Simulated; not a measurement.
# Al: scans of the energy surface, part 2 of 2

This session takes Al and sets out to strain the cell along the Voigt pattern (0, 0, 0, 0, 1, 0) and see how energy and stress answer to the strain pattern (0, 0, 0, 0, 0, 1).

DFT r2SCAN, scalar-relativistic, plane waves, PAW. Earlier steps stand in the parts before.

### Step 12. Changed: ecutwfc 700 eV, accuracy low

File input.yaml:

```yaml
crystal:
  lattice:
    - [2.8221979695, 0.0211664848, 0.0]
    - [-1.3927682713, 2.4335118937, 0.0]
    - [0.0, 0.0, 9.2620593401]
  atoms:
    - { symbol: Al, position: [0.0, 0.0, 0.0] }
    - { symbol: Al, position: [0.3333333333, 0.6666666667, 0.25] }
    - { symbol: Al, position: [0.0, 0.0, 0.5] }
    - { symbol: Al, position: [0.6666666667, 0.3333333333, 0.75] }
basis:
  ecutwfc: "700 eV"
kpoints:
  mp_grid: { grid: [18, 18, 6] }
hamiltonian:
  xc: r2scan
scf:
  occupations: { method: gaussian, width: 0.15 }
output:
  forces: true
  eigenvalues: true
  stress: true
accuracy: low
```

Started as:

```sh
dft run input.yaml --threads 1 --pin off --max-ram 2560MiB --backend cpu --events-out ev --progress --plain --runs-dir out
```

Standard output (excerpt; [...] marks lines left out):

```text
settings of this run that can trade accuracy for cost: accuracy: low. Do not mix this run's numbers with those of runs without the same settings; the input reference describes each key
Warning: RAYON_NUM_THREADS=1 ignored (pool sized by the plan → 1); use --threads N
[...]
Pseudopotentials: kind: paw
Pseudopotential: Al, paw, valence charge 3, recommended cutoff 500 eV (meta_gga), Al.paw
Functional definition: r2SCAN
[...]
Crystal: 4 atoms, lattice volume = 63.884 Å³
Basis set: ecut = 700 eV, 2659 PW (Γ), exchange–correlation on 75×75×240 points (27 copies of the dense FFT grid, shifted against one another)
Bands: 10, of which v1, the nominal top of the filled ones, is band 6 counted from 1 (5 counted from 0)
Symmetry: 4 space group operations
Space group: P21/m (ITA 11), of the structure as read, at distance tolerance 4.0e-5 Å
k-points: 656 of 1944
[...]
SCF converged after 6 iterations
Free energy (F): -2161.588083 eV
[...]
E sigma→0 (E₀):  -2161.579545 eV
Entropy (-TS):   -0.017075 eV (-4.269 meV/atom)
Fermi energy:    8.305218 eV
[...]
--- Forces (eV/Å), atoms counted from 1 ---
  atom   1  Al    -0.00000000    -0.00000000     0.00000000
  atom   2  Al     0.00738869     0.00072007     0.00000000
  atom   3  Al     0.00000000     0.00000000    -0.00000000
  atom   4  Al    -0.00738869    -0.00072007    -0.00000000
[...]
--- Stress (GPa, compression-positive) ---
       -0.029197      -0.607457      -0.000000
       -0.607457       0.042865       0.000000
       -0.000000       0.000000       0.046431
  P = ⅓ Tr σ = 0.0200 GPa (0.200 kbar)
--- Band table (eV; the first three rows and the last of 656) ---
  k-point 0: bands = ["-3.7585", "-1.9403", "-1.9365", "3.1452", "3.6750", "11.9509", "11.9514", "19.8627", "19.9287", "20.2531", "20.3564", "20.8826", "20.9887", "21.2747"]
[...]
settings of this run that can trade accuracy for cost: accuracy: low. Do not mix this run's numbers with those of runs without the same settings; the input reference describes each key
```

It took 1.7 min on 1 thread of Arm Neoverse V2, shared host; peak memory 1.4 GiB.

| run | ending | energy change | pressure (GPa) | gap (eV) | force (eV/Å) | cycles | time |
| --- | --- | --- | --- | --- | --- | --- | --- |
| step 11 | converged | 0 | 0.0 | 0.00 | 0.01 | 6 | 64 s |
| variant | converged | -0.2 meV/atom | 0.0 | 0.00 | 0.01 | 6 | 1.7 min |

Changing the cutoff and accuracy level leaves the energy as it was (-0.2 meV/atom). Cost: 1.7 min against 64 s.

### Step 13. ε = -0.0100

File input.yaml:

```yaml
crystal:
  lattice:
    - [2.8221979695, -0.0141109898, 0.0]
    - [-1.4233194605, 2.451150631, 0.0]
    - [0.0, 0.0, 9.2620593401]
  atoms:
    - { symbol: Al, position: [0.0, 0.0, 0.0] }
    - { symbol: Al, position: [0.3333333333, 0.6666666667, 0.25] }
    - { symbol: Al, position: [0.0, 0.0, 0.5] }
    - { symbol: Al, position: [0.6666666667, 0.3333333333, 0.75] }
basis:
  ecutwfc: 500
kpoints:
  mp_grid: { grid: [18, 18, 6] }
hamiltonian:
  xc: r2scan
scf:
  occupations: { method: gaussian, width: 0.15 }
output:
  forces: true
  stress: true
  eigenvalues: true
```

Started as:

```sh
dft run input.yaml --threads 1 --pin off --max-ram 2560MiB --backend cpu --events-out ev --progress --plain --runs-dir out
```

Standard output (excerpt; [...] marks lines left out):

```text
Warning: RAYON_NUM_THREADS=1 ignored (pool sized by the plan → 1); use --threads N
[...]
Pseudopotentials: kind: paw
Pseudopotential: Al, paw, valence charge 3, recommended cutoff 500 eV (meta_gga), Al.paw
Functional definition: r2SCAN
[...]
Crystal: 4 atoms, lattice volume = 63.885 Å³
Basis set: ecut = 500 eV, 1609 PW (Γ), exchange–correlation on 96×96×288 points (64 copies of the dense FFT grid, shifted against one another)
Bands: 10, of which v1, the nominal top of the filled ones, is band 6 counted from 1 (5 counted from 0)
Symmetry: 4 space group operations
Space group: P21/m (ITA 11), of the structure as read, at distance tolerance 4.0e-5 Å
k-points: 656 of 1944
[...]
SCF iter   1: F=—  HF=-2161.561646 eV  |F-HF|=—  |Δ(HF+E_count)|=         —  Δρ=3.42e-3  dr2=7.84e-3  dr2_τ=1.92e-2  ethr=1.77e-3  ⟨swp⟩=6.7  Hψ=54144  notcnv=0
[...]
SCF iter   7: F=-2161.588374 eV  HF=-2161.588374 eV  |F-HF|=1.04e-9  |Δ(HF+E_count)|=   5.19e-8  Δρ=2.66e-6  dr2=4.20e-9  dr2_τ=3.89e-11  ethr=8.33e-10  ⟨swp⟩=5.4  Hψ=31771  notcnv=0
[...]
SCF converged after 7 iterations
Free energy (F): -2161.588374 eV
[...]
E sigma→0 (E₀):  -2161.579819 eV
Entropy (-TS):   -0.017109 eV (-4.277 meV/atom)
Fermi energy:    8.304234 eV
[...]
--- Forces (eV/Å), atoms counted from 1 ---
  atom   1  Al    -0.00000000     0.00000000     0.00000000
  atom   2  Al    -0.00496878     0.00033812    -0.00000000
  atom   3  Al     0.00000000    -0.00000000     0.00000000
  atom   4  Al     0.00496878    -0.00033812     0.00000000
[...]
--- Stress (GPa, compression-positive) ---
       -0.008860       0.411864      -0.000000
        0.411864       0.022463      -0.000000
       -0.000000      -0.000000       0.010397
  P = ⅓ Tr σ = 0.0080 GPa (0.080 kbar)
--- Band table (eV; the first three rows and the last of 656) ---
  k-point 0: bands = ["-3.7586", "-1.9406", "-1.9363", "3.1452", "3.6750", "11.9510", "11.9514", "19.9301", "20.0023", "20.1906"]
[...]
```

It took 43 s on 1 thread of Arm Neoverse V2, shared host; peak memory 0.91 GiB.

### Step 14. The scan collected

All points in order; energies are free energies above the reference cell:

| ε | ΔE (meV/atom) | stress on the pattern (GPa) | pressure (GPa) |
| --- | --- | --- | --- |
| -0.0200 | 0.8 | -0.80 | 0.0 |
| -0.0100 | 0.2 | -0.41 | 0.0 |
| 0.0000 | 0.0 | 0.00 | 0.0 |
| 0.0150 | 0.5 | 0.61 | 0.0 |

### Step 15. Summary of results

This closing draws on all 2 parts.

| quantity | value |
| --- | --- |
| slope of the stress at ε = 0, from the points at -0.0750, 0 and 0.1125 (energy and stress against strain, step 3) | 34 GPa |
| slope of the stress at ε = 0, from the points at -0.0100, 0 and 0.0150 (strain scan, step 9) | 41 GPa |
| step 6, run with dispersion d4 (against step 5) | -122.3 meV/atom; the pressure goes from 1.1 to 0.0 GPa |
| step 12, run with ecutwfc 700 eV, accuracy low (against step 11) | -0.2 meV/atom |

**Reading.** Energy and stress against strain, step 3: from the stress slope, C55 is about 34 GPa with the ions clamped; letting the atoms relax could not make it stiffer. The step is wide, so higher orders mix in. The undisturbed cell stays the lowest of the sampled points. Strain scan, step 9: from the stress slope, C66 is about 41 GPa with the ions clamped; letting the atoms relax could not make it stiffer.
